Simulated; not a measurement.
**Te: single points about a listed cell**

A set of self-consistent runs on Te under further strains and shifts, distortions that keep the symmetry, other functionals, to map its energy surface near the listed cell.

Computed with an electronic-structure code (DFT PBEsol, scalar-relativistic, plane waves, PAW, unless a step's input says otherwise).

## 1. The starting structure

Symmetry: R-3m, No. 166, trigonal system. The conventional cell has a = 4.612 Å, b = 4.612 Å, c = 5.073 Å, α = 90.00°, β = 90.00°, γ = 120.00°. Te (site symmetry -3m) has 6 Te at 3.15 Å as nearest neighbours.

Coordinates:

```cif
data_structure
_symmetry_space_group_name_H-M 'P 1'
_symmetry_Int_Tables_number 1
_cell_length_a 3.1542
_cell_length_b 3.1542
_cell_length_c 3.1542
_cell_angle_alpha 93.951
_cell_angle_beta 93.951
_cell_angle_gamma 93.951
_cell_volume 31.15
loop_
_atom_site_label
_atom_site_type_symbol
_atom_site_fract_x
_atom_site_fract_y
_atom_site_fract_z
_atom_site_occupancy
Te1 Te 0.50000 0.50000 0.50000 1
```

The structure comes from the Materials Project (structure only).

## 2. A change within the space group

The change: strain xx, yy, zz, yz, xz, xy = -3.4, -3.4, -0.4, +0.0, +0.0, +0.0 %.

File input.yaml:

```yaml
crystal:
  lattice:
    - [2.2268810009, 1.2856903453, 1.6837333316]
    - [-2.2268810009, 1.2856903453, 1.6837333316]
    - [0.0, -2.5713806906, 1.6837333316]
  atoms:
    - { symbol: Te, position: [0.5, 0.5, 0.5] }
basis:
  ecutwfc: 420
kpoints:
  mp_grid: { grid: [15, 15, 15] }
hamiltonian:
  xc: pbesol
scf:
  occupations: { method: gaussian, width: 0.1 }
output:
  forces: true
  stress: true
  eigenvalues: true
  populations: true
```

Started as:

```console
$ dft run input.yaml --threads 1 --pin off --max-ram 1331MiB --backend cpu --events-out ev --progress --plain --runs-dir out
```

Standard output, shortened:

```text
Warning: RAYON_NUM_THREADS=1 ignored (pool sized by the plan → 1); use --threads N
[...]
Pseudopotentials: kind: paw
Pseudopotential: Te, paw, valence charge 16, recommended cutoff 420 eV (normal), Te.paw
Functional definition: PBEsol
[...]
Crystal: 1 atoms, lattice volume = 28.924 Å³
Basis set: ecut = 420 eV, 551 PW (Γ), exchange–correlation on 48×48×48 points (8 copies of the dense FFT grid, shifted against one another)
Bands: 12, of which v1, the nominal top of the filled ones, is band 8 counted from 1 (7 counted from 0)
Symmetry: 12 space group operations
Space group: R-3m (ITA 166), of the structure as read, at distance tolerance 3.1e-5 Å
k-points: 344 of 3375
[...]
SCF iter   1: F=—  HF=-6901.466115 eV  |F-HF|=—  |Δ(HF+E_count)|=         —  Δρ=1.92e-3  dr2=3.58e-4  ethr=1.77e-3  ⟨swp⟩=5.2  Hψ=24981  notcnv=0
[...]
SCF iter   6: F=-6901.465229 eV  HF=-6901.465229 eV  |F-HF|=3.97e-9  |Δ(HF+E_count)|=   3.10e-8  Δρ=3.13e-6  dr2=3.23e-9  ethr=3.87e-10  ⟨swp⟩=3.8  Hψ=21305  notcnv=0
[...]
SCF converged after 6 iterations
Free energy (F): -6901.465229 eV
[...]
E sigma→0 (E₀):  -6901.464277 eV
Entropy (-TS):   -0.001903 eV (-1.903 meV/atom)
Fermi energy:    11.265298 eV
[...]
--- Forces (eV/Å), atoms counted from 1 ---
  atom   1  Te     0.00000000    -0.00000000     0.00000000
[...]
--- Stress (GPa, compression-positive) ---
        5.144095       0.000000       0.000000
        0.000000       5.144095       0.000000
        0.000000       0.000000       4.647996
  P = ⅓ Tr σ = 4.9787 GPa (49.787 kbar)
--- Band table (eV; the first three rows and the last of 344) ---
  k-point 0: bands = ["-26.2653", "-26.2653", "-26.1730", "-26.1730", "-26.1563", "-3.3400", "12.3968", "12.7520", "12.7520", "17.3433", "17.3433", "18.1540"]
[...]
--- Löwdin populations: 1 site ---
  site symbol       q [e]
     0     Te     15.9470
  spilling = 0.003312 (of n_electrons = 16.000000)
```

Wall time 9.5 s (1 thread of an Arm CPU, shared host); peak memory 0.36 GiB.

Site by site:

```tsv
atom	Löwdin electrons
Te1	15.95
```

## 3. A distortion that keeps the symmetry

Against the listed cell: strain xx, yy, zz, yz, xz, xy = -3.0, -3.0, +3.0, +0.0, +0.0, +0.0 %.

Edit input.yaml of step 2 so:

```diff
@@ -2,5 +2,5 @@
   lattice:
-    - [2.2268810009, 1.2856903453, 1.6837333316]
-    - [-2.2268810009, 1.2856903453, 1.6837333316]
-    - [0.0, -2.5713806906, 1.6837333316]
+    - [2.2368886257, 1.2914682502, 1.7418006818]
+    - [-2.2368886257, 1.2914682502, 1.7418006818]
+    - [0.0, -2.5829365004, 1.7418006818]
   atoms:
```

Started as:

```console
$ dft run input.yaml --threads 1 --pin off --max-ram 1331MiB --backend cpu --events-out ev --progress --plain --runs-dir out
```

Standard output, shortened:

```text
Warning: RAYON_NUM_THREADS=1 ignored (pool sized by the plan → 1); use --threads N
[...]
[... 3 set-up lines as earlier in the session ...]
[...]
Crystal: 1 atoms, lattice volume = 30.191 Å³
Basis set: ecut = 420 eV, 599 PW (Γ), exchange–correlation on 48×48×48 points (8 copies of the dense FFT grid, shifted against one another)
Bands: 12, of which v1, the nominal top of the filled ones, is band 8 counted from 1 (7 counted from 0)
[... 2 set-up lines as earlier in the session ...]
k-points: 344 of 3375
[...]
SCF iter   1: F=—  HF=-6901.491977 eV  |F-HF|=—  |Δ(HF+E_count)|=         —  Δρ=1.77e-3  dr2=3.22e-4  ethr=1.77e-3  ⟨swp⟩=5.2  Hψ=24998  notcnv=0
[...]
SCF iter   6: F=-6901.491105 eV  HF=-6901.491105 eV  |F-HF|=2.63e-9  |Δ(HF+E_count)|=   9.34e-9  Δρ=2.56e-6  dr2=2.30e-9  ethr=1.80e-10  ⟨swp⟩=3.4  Hψ=19431  notcnv=0
[...]
SCF converged after 6 iterations
Free energy (F): -6901.491105 eV
[...]
E sigma→0 (E₀):  -6901.490037 eV
Entropy (-TS):   -0.002137 eV (-2.137 meV/atom)
Fermi energy:    10.522161 eV
[...]
--- Forces (eV/Å), atoms counted from 1 ---
  atom   1  Te    -0.00000000     0.00000000     0.00000000
[...]
--- Stress (GPa, compression-positive) ---
        2.009228       0.000000       0.000000
        0.000000       2.009228       0.000000
        0.000000       0.000000       1.877652
  P = ⅓ Tr σ = 1.9654 GPa (19.654 kbar)
--- Band table (eV; the first three rows and the last of 344) ---
  k-point 0: bands = ["-26.9216", "-26.9216", "-26.8431", "-26.8431", "-26.8321", "-3.7236", "11.6764", "11.8908", "11.8908", "16.6099", "16.6099", "17.2000"]
[...]
--- Löwdin populations: 1 site ---
  site symbol       q [e]
     0     Te     15.9514
  spilling = 0.003040 (of n_electrons = 16.000000)
```

It took 10 s on 1 thread of an Arm CPU, shared host; peak memory 0.37 GiB.

Per atom:

```tsv
atom	Löwdin electrons
Te1	15.95
```

## 4. A change within the space group

What differs from the listed cell: strain xx, yy, zz, yz, xz, xy = +0.3, +0.3, +6.3, +0.0, +0.0, +0.0 %.

File input.yaml:

```yaml
crystal:
  lattice:
    - [2.3127759376, 1.3352818102, 1.7974499682]
    - [-2.3127759376, 1.3352818102, 1.7974499682]
    - [0.0, -2.6705636203, 1.7974499682]
  atoms:
    - { symbol: Te, position: [0.5, 0.5, 0.5] }
basis:
  ecutwfc: 420
kpoints:
  mp_grid: { grid: [15, 15, 15] }
hamiltonian:
  xc: pbesol
scf:
  occupations: { method: gaussian, width: 0.1 }
output:
  forces: true
  stress: true
  eigenvalues: true
```

Started as:

```console
$ dft run input.yaml --threads 1 --pin off --max-ram 1331MiB --backend cpu --events-out ev --progress --plain --runs-dir out
```

Standard output, shortened:

```text
Warning: RAYON_NUM_THREADS=1 ignored (pool sized by the plan → 1); use --threads N
[...]
[... 3 set-up lines as earlier in the session ...]
[...]
Crystal: 1 atoms, lattice volume = 33.305 Å³
Basis set: ecut = 420 eV, 667 PW (Γ), exchange–correlation on 48×48×48 points (8 copies of the dense FFT grid, shifted against one another)
Bands: 12, of which v1, the nominal top of the filled ones, is band 8 counted from 1 (7 counted from 0)
[... 1 set-up line as earlier in the session ...]
Space group: R-3m (ITA 166), of the structure as read, at distance tolerance 3.2e-5 Å
k-points: 344 of 3375
[...]
SCF iter   1: F=—  HF=-6901.473544 eV  |F-HF|=—  |Δ(HF+E_count)|=         —  Δρ=1.52e-3  dr2=3.36e-4  ethr=1.77e-3  ⟨swp⟩=5.2  Hψ=25478  notcnv=0
[...]
SCF iter   6: F=-6901.472683 eV  HF=-6901.472683 eV  |F-HF|=1.16e-10  |Δ(HF+E_count)|=   2.00e-8  Δρ=1.28e-6  dr2=5.02e-10  ethr=8.64e-11  ⟨swp⟩=3.2  Hψ=15647  notcnv=0
[...]
SCF converged after 6 iterations
Free energy (F): -6901.472683 eV
[...]
E sigma→0 (E₀):  -6901.471400 eV
Entropy (-TS):   -0.002567 eV (-2.567 meV/atom)
Fermi energy:    8.892732 eV
[...]
--- Forces (eV/Å), atoms counted from 1 ---
  atom   1  Te     0.00000000    -0.00000000    -0.00000000
[...]
--- Stress (GPa, compression-positive) ---
       -3.503657       0.000000       0.000000
        0.000000      -3.503657       0.000000
        0.000000       0.000000      -3.039204
  P = ⅓ Tr σ = -3.3488 GPa (-33.488 kbar)
--- Band table (eV; the first three rows and the last of 344) ---
  k-point 0: bands = ["-28.3473", "-28.3473", "-28.2964", "-28.2964", "-28.2852", "-4.5547", "9.9573", "10.1644", "10.1644", "15.1044", "15.1044", "15.1809"]
[...]
```

Wall time 8.3 s (1 thread of an Arm CPU, shared host); peak memory 0.39 GiB.

## 5. A change within the space group

The change: strain xx, yy, zz, yz, xz, xy = +1.2, +1.2, -0.3, +0.0, +0.0, +0.0 %.

File input.yaml:

```yaml
crystal:
  lattice:
    - [2.33369049, 1.3473568326, 1.6859653905]
    - [-2.33369049, 1.3473568326, 1.6859653905]
    - [0.0, -2.6947136652, 1.6859653905]
  atoms:
    - { symbol: Te, position: [0.5, 0.5, 0.5] }
basis:
  ecutwfc: 420
kpoints:
  mp_grid: { grid: [12, 12, 12] }
hamiltonian:
  xc: pbesol
scf:
  occupations: { method: gaussian, width: 0.1 }
output:
  forces: true
  stress: true
  eigenvalues: true
```

Started as:

```console
$ dft run input.yaml --threads 1 --pin off --max-ram 1331MiB --backend cpu --events-out ev --progress --plain --runs-dir out
```

Standard output, shortened:

```text
Warning: RAYON_NUM_THREADS=1 ignored (pool sized by the plan → 1); use --threads N
[...]
[... 3 set-up lines as earlier in the session ...]
[...]
Crystal: 1 atoms, lattice volume = 31.807 Å³
Basis set: ecut = 420 eV, 647 PW (Γ), exchange–correlation on 48×48×48 points (8 copies of the dense FFT grid, shifted against one another)
Bands: 12, of which v1, the nominal top of the filled ones, is band 8 counted from 1 (7 counted from 0)
[... 2 set-up lines as earlier in the session ...]
k-points: 189 of 1728
[...]
SCF iter   1: F=—  HF=-6901.482954 eV  |F-HF|=—  |Δ(HF+E_count)|=         —  Δρ=1.67e-3  dr2=3.28e-4  ethr=1.77e-3  ⟨swp⟩=5.2  Hψ=13958  notcnv=0
[...]
SCF iter   6: F=-6901.482078 eV  HF=-6901.482078 eV  |F-HF|=2.13e-9  |Δ(HF+E_count)|=   9.57e-9  Δρ=2.44e-6  dr2=2.03e-9  ethr=6.45e-11  ⟨swp⟩=3.2  Hψ=9320  notcnv=0
[...]
SCF converged after 6 iterations
Free energy (F): -6901.482078 eV
[...]
E sigma→0 (E₀):  -6901.480873 eV
Entropy (-TS):   -0.002411 eV (-2.411 meV/atom)
Fermi energy:    9.654334 eV
[...]
--- Forces (eV/Å), atoms counted from 1 ---
  atom   1  Te    -0.00000000     0.00000000    -0.00000000
[...]
--- Stress (GPa, compression-positive) ---
       -1.628433      -0.000000       0.000000
       -0.000000      -1.628433      -0.000000
       -0.000000       0.000000      -1.036507
  P = ⅓ Tr σ = -1.4311 GPa (-14.311 kbar)
--- Band table (eV; the first three rows and the last of 189) ---
  k-point 0: bands = ["-27.7009", "-27.7009", "-27.6397", "-27.6397", "-27.6196", "-4.1535", "10.5757", "11.1052", "11.1052", "15.8830", "15.8830", "16.1391"]
[...]
```

Run time: 4.7 s. Hardware: 1 thread of an Arm CPU, shared host; peak memory 0.33 GiB.

## 6. A distortion of lower symmetry

The change: strain xx, yy, zz, yz, xz, xy = -2.8, -3.2, -4.5, +0.2, +0.3, +0.4 %.

Edit input.yaml of step 5 so:

```diff
@@ -2,5 +2,5 @@
   lattice:
-    - [2.33369049, 1.3473568326, 1.6859653905]
-    - [-2.33369049, 1.3473568326, 1.6859653905]
-    - [0.0, -2.6947136652, 1.6859653905]
+    - [2.2527398407, 1.3006099958, 1.6256787037]
+    - [-2.2320135154, 1.2840997207, 1.6104136169]
+    - [-0.003935155, -2.5750205518, 1.6104177283]
   atoms:
```

Started as:

```console
$ dft run input.yaml --threads 1 --pin off --max-ram 1331MiB --backend cpu --events-out ev --progress --plain --runs-dir out
```

Standard output, shortened:

```text
Warning: 2 symmetry operations that the atoms keep within the bar at which the run's group was sought (crystal.symmetry.tolerance 1.0e-5, or twice it) were not taken beside the 2 unitary ones that the detection took (of a slab, those that keep its plane). If the more symmetric cell is [...]
Warning: RAYON_NUM_THREADS=1 ignored (pool sized by the plan → 1); use --threads N
[...]
[... 3 set-up lines as earlier in the session ...]
[...]
Crystal: 1 atoms, lattice volume = 28.019 Å³
Basis set: ecut = 420 eV, 539 PW (Γ), exchange–correlation on 48×48×48 points (8 copies of the dense FFT grid, shifted against one another)
Bands: 12, of which v1, the nominal top of the filled ones, is band 8 counted from 1 (7 counted from 0)
Symmetry: 2 space group operations
k-points: 868 of 1728
[...]
SCF iter   1: F=—  HF=-6901.422116 eV  |F-HF|=—  |Δ(HF+E_count)|=         —  Δρ=1.88e-3  dr2=3.07e-4  ethr=1.77e-3  ⟨swp⟩=5.1  Hψ=62799  notcnv=0
[...]
SCF iter   6: F=-6901.421278 eV  HF=-6901.421278 eV  |F-HF|=7.70e-8  |Δ(HF+E_count)|=   8.37e-8  Δρ=1.55e-5  dr2=4.57e-8  ethr=6.25e-10  ⟨swp⟩=6.9  Hψ=55144  notcnv=0
[...]
SCF converged after 6 iterations
Free energy (F): -6901.421278 eV
[...]
E sigma→0 (E₀):  -6901.419754 eV
Entropy (-TS):   -0.003048 eV (-3.048 meV/atom)
Fermi energy:    11.898482 eV
[...]
--- Forces (eV/Å), atoms counted from 1 ---
  atom   1  Te     0.00000000     0.00000000     0.00000000
[...]
--- Stress (GPa, compression-positive) ---
        7.783811      -0.427733      -0.535140
       -0.427733       8.277892      -0.309089
       -0.535140      -0.309089       6.478216
  P = ⅓ Tr σ = 7.5133 GPa (75.133 kbar)
--- Band table (eV; the first three rows and the last of 868) ---
  k-point 0: bands = ["-25.7710", "-25.7591", "-25.6637", "-25.6609", "-25.6416", "-3.0401", "12.8710", "13.4262", "13.5653", "17.8807", "18.0194", "18.9302"]
[...]
```

Run time: 19 s. Hardware: 1 thread of an Arm CPU, shared host; peak memory 0.53 GiB.

## 7. Functional and cell changed: r2SCAN

The change: strain xx, yy, zz, yz, xz, xy = +2.2, +2.2, +2.2, +0.0, +0.0, +0.0 %.

File input.yaml:

```yaml
crystal:
  lattice:
    - [2.3569570648, 1.3607897959, 1.7283914189]
    - [-2.3569570648, 1.3607897959, 1.7283914189]
    - [0.0, -2.7215795916, 1.7283914189]
  atoms:
    - { symbol: Te, position: [0.5, 0.5, 0.5] }
basis:
  ecutwfc: 500
kpoints:
  mp_grid: { grid: [15, 15, 15] }
hamiltonian:
  xc: r2scan
scf:
  occupations: { method: gaussian, width: 0.1 }
output:
  forces: true
  stress: true
  eigenvalues: true
```

Started as:

```console
$ dft run input.yaml --threads 1 --pin off --max-ram 1331MiB --backend cpu --events-out ev --progress --plain --runs-dir out
```

Standard output, shortened:

```text
Warning: RAYON_NUM_THREADS=1 ignored (pool sized by the plan → 1); use --threads N
[...]
[... 1 set-up line as earlier in the session ...]
Pseudopotential: Te, paw, valence charge 16, recommended cutoff 500 eV (meta_gga), Te.paw
Functional definition: r2SCAN
[...]
Crystal: 1 atoms, lattice volume = 33.261 Å³
Basis set: ecut = 500 eV, 847 PW (Γ), exchange–correlation on 96×96×96 points (64 copies of the dense FFT grid, shifted against one another)
Bands: 12, of which v1, the nominal top of the filled ones, is band 8 counted from 1 (7 counted from 0)
[... 2 set-up lines as earlier in the session ...]
k-points: 344 of 3375
[...]
SCF iter   1: F=—  HF=-6994.730385 eV  |F-HF|=—  |Δ(HF+E_count)|=         —  Δρ=2.32e-3  dr2=1.09e-3  dr2_τ=1.82e-4  ethr=1.77e-3  ⟨swp⟩=5.3  Hψ=26697  notcnv=0
[...]
SCF iter   6: F=-6994.733676 eV  HF=-6994.733676 eV  |F-HF|=3.73e-10  |Δ(HF+E_count)|=   1.14e-8  Δρ=2.09e-6  dr2=1.44e-9  dr2_τ=3.07e-11  ethr=8.47e-11  ⟨swp⟩=4.2  Hψ=19572  notcnv=0
[...]
SCF converged after 6 iterations
Free energy (F): -6994.733676 eV
[...]
E sigma→0 (E₀):  -6994.732512 eV
Entropy (-TS):   -0.002327 eV (-2.327 meV/atom)
Fermi energy:    8.941935 eV
[...]
--- Forces (eV/Å), atoms counted from 1 ---
  atom   1  Te     0.00000000     0.00000000     0.00000000
[...]
--- Stress (GPa, compression-positive) ---
       -2.040949       0.000000       0.000000
        0.000000      -2.040949       0.000000
        0.000000       0.000000      -1.229381
  P = ⅓ Tr σ = -1.7704 GPa (-17.704 kbar)
--- Band table (eV; the first three rows and the last of 344) ---
  k-point 0: bands = ["-29.3405", "-29.3405", "-29.2816", "-29.2816", "-29.2573", "-5.0839", "9.8847", "10.4086", "10.4086", "15.5373", "15.5373", "16.1753"]
[...]
```

Run time: 17 s. Hardware: 1 thread of an Arm CPU, shared host; peak memory 0.48 GiB.

## 8. A change within the space group

Against the listed cell: strain xx, yy, zz, yz, xz, xy = +1.4, +1.4, +4.4, +0.0, +0.0, +0.0 %.

File input.yaml:

```yaml
crystal:
  lattice:
    - [2.3382331216, 1.3499795222, 1.7653894859]
    - [-2.3382331216, 1.3499795222, 1.7653894859]
    - [0.0, -2.6999590443, 1.7653894859]
  atoms:
    - { symbol: Te, position: [0.5, 0.5, 0.5] }
basis:
  ecutwfc: 420
kpoints:
  mp_grid: { grid: [15, 15, 15] }
hamiltonian:
  xc: pbesol
scf:
  occupations: { method: gaussian, width: 0.1 }
output:
  forces: true
  stress: true
  eigenvalues: true
```

Started as:

```console
$ dft run input.yaml --threads 1 --pin off --max-ram 1331MiB --backend cpu --events-out ev --progress --plain --runs-dir out
```

Standard output, shortened:

```text
Warning: RAYON_NUM_THREADS=1 ignored (pool sized by the plan → 1); use --threads N
[...]
[... 3 set-up lines as earlier in the session ...]
[...]
Crystal: 1 atoms, lattice volume = 33.435 Å³
Basis set: ecut = 420 eV, 677 PW (Γ), exchange–correlation on 48×48×48 points (8 copies of the dense FFT grid, shifted against one another)
Bands: 12, of which v1, the nominal top of the filled ones, is band 8 counted from 1 (7 counted from 0)
[... 2 set-up lines as earlier in the session ...]
k-points: 344 of 3375
[...]
SCF iter   1: F=—  HF=-6901.468357 eV  |F-HF|=—  |Δ(HF+E_count)|=         —  Δρ=1.51e-3  dr2=3.51e-4  ethr=1.77e-3  ⟨swp⟩=5.3  Hψ=25708  notcnv=0
[...]
SCF iter   6: F=-6901.467505 eV  HF=-6901.467505 eV  |F-HF|=2.09e-10  |Δ(HF+E_count)|=   2.01e-8  Δρ=1.24e-6  dr2=4.51e-10  ethr=8.85e-11  ⟨swp⟩=3.2  Hψ=15774  notcnv=0
[...]
SCF converged after 6 iterations
Free energy (F): -6901.467505 eV
[...]
E sigma→0 (E₀):  -6901.466171 eV
Entropy (-TS):   -0.002669 eV (-2.669 meV/atom)
Fermi energy:    8.819828 eV
[...]
--- Forces (eV/Å), atoms counted from 1 ---
  atom   1  Te    -0.00000000     0.00000000     0.00000000
[...]
--- Stress (GPa, compression-positive) ---
       -3.858213       0.000000      -0.000000
        0.000000      -3.858213       0.000000
        0.000000       0.000000      -3.161516
  P = ⅓ Tr σ = -3.6260 GPa (-36.260 kbar)
--- Band table (eV; the first three rows and the last of 344) ---
  k-point 0: bands = ["-28.4059", "-28.4059", "-28.3560", "-28.3560", "-28.3395", "-4.5823", "9.8235", "10.1491", "10.1491", "15.0729", "15.0729", "15.1138"]
[...]
```

Wall time 8 s (1 thread of an Arm CPU, shared host); peak memory 0.39 GiB.

## 9. Functional and cell changed: PBE

The change: strain xx, yy, zz, yz, xz, xy = +2.1, +2.1, +2.1, +0.0, +0.0, +0.0 %.

File input.yaml:

```yaml
crystal:
  lattice:
    - [2.3539132711, 1.3590324607, 1.72615936]
    - [-2.3539132711, 1.3590324607, 1.72615936]
    - [0.0, -2.7180649214, 1.72615936]
  atoms:
    - { symbol: Te, position: [0.5, 0.5, 0.5] }
basis:
  ecutwfc: 420
kpoints:
  mp_grid: { grid: [15, 15, 15] }
hamiltonian:
  xc: pbe
scf:
  occupations: { method: gaussian, width: 0.1 }
output:
  forces: true
  stress: true
  eigenvalues: true
  populations: true
```

Started as:

```console
$ dft run input.yaml --threads 1 --pin off --max-ram 1331MiB --backend cpu --events-out ev --progress --plain --runs-dir out
```

Standard output, shortened:

```text
Warning: RAYON_NUM_THREADS=1 ignored (pool sized by the plan → 1); use --threads N
[...]
[... 2 set-up lines as earlier in the session ...]
Functional definition: PBE
[...]
Crystal: 1 atoms, lattice volume = 33.132 Å³
Basis set: ecut = 420 eV, 653 PW (Γ), exchange–correlation on 48×48×48 points (8 copies of the dense FFT grid, shifted against one another)
Bands: 12, of which v1, the nominal top of the filled ones, is band 8 counted from 1 (7 counted from 0)
[... 2 set-up lines as earlier in the session ...]
k-points: 344 of 3375
[...]
SCF iter   1: F=—  HF=-6979.914172 eV  |F-HF|=—  |Δ(HF+E_count)|=         —  Δρ=6.70e-4  dr2=1.58e-4  ethr=1.77e-3  ⟨swp⟩=5.2  Hψ=25831  notcnv=0
[...]
SCF iter   6: F=-6979.913769 eV  HF=-6979.913769 eV  |F-HF|=1.64e-9  |Δ(HF+E_count)|=   5.22e-8  Δρ=1.81e-6  dr2=1.54e-9  ethr=6.25e-10  ⟨swp⟩=5.9  Hψ=17168  notcnv=0
[...]
SCF converged after 6 iterations
Free energy (F): -6979.913769 eV
[...]
E sigma→0 (E₀):  -6979.912599 eV
Entropy (-TS):   -0.002340 eV (-2.340 meV/atom)
Fermi energy:    9.100115 eV
[...]
--- Forces (eV/Å), atoms counted from 1 ---
  atom   1  Te     0.00000000     0.00000000    -0.00000000
[...]
--- Stress (GPa, compression-positive) ---
       -1.256641      -0.000000       0.000000
       -0.000000      -1.256641      -0.000000
        0.000000       0.000000      -0.407228
  P = ⅓ Tr σ = -0.9735 GPa (-9.735 kbar)
--- Band table (eV; the first three rows and the last of 344) ---
  k-point 0: bands = ["-28.2172", "-28.2172", "-28.1657", "-28.1657", "-28.1441", "-4.3373", "10.0518", "10.5104", "10.5104", "15.3909", "15.3909", "15.6253"]
[...]
--- Löwdin populations: 1 site ---
  site symbol       q [e]
     0     Te     15.9595
  spilling = 0.002531 (of n_electrons = 16.000000)
```

It took 10 s on 1 thread of an Arm CPU, shared host; peak memory 0.38 GiB.

Site by site:

```tsv
atom	Löwdin electrons
Te1	15.96
```

## 10. All points side by side

| step | case | energy (meV/atom) | pressure (GPa) | largest force (eV/Å) | gap on the mesh (eV) |
| --- | --- | --- | --- | --- | --- |
| 2 | a change within the space group | +0.0 | 5.0 | 0.00 | 0.00 |
| 3 | a distortion that keeps the symmetry | -25.8 | 2.0 | 0.00 | 0.00 |
| 4 | a change within the space group | -7.1 | -3.3 | 0.00 | 0.00 |
| 5 | a change within the space group | -16.6* | -1.4 | 0.00 | 0.00 |
| 6 | a distortion of lower symmetry | +44.5* | 7.5 | 0.00 | 0.00 |
| 7 | functional and cell changed: r2SCAN | n/a | -1.8 | 0.00 | 0.00 |
| 8 | a change within the space group | -1.9 | -3.6 | 0.00 | 0.00 |
| 9 | functional and cell changed: PBE | n/a | -1.0 | 0.00 | 0.00 |

Energies are counted from step 2, with the smearing taken to zero; a star marks another k mesh, which can shift energies by itself, so starred rows don't rank against the others. Other atoms or functionals have another zero of energy (n/a). A gap of 0.00 means none on the mesh at this level.

What this shows: The distorted cells of the listed formula and level show no gap on the mesh. Spin-orbit coupling is left out for Te.
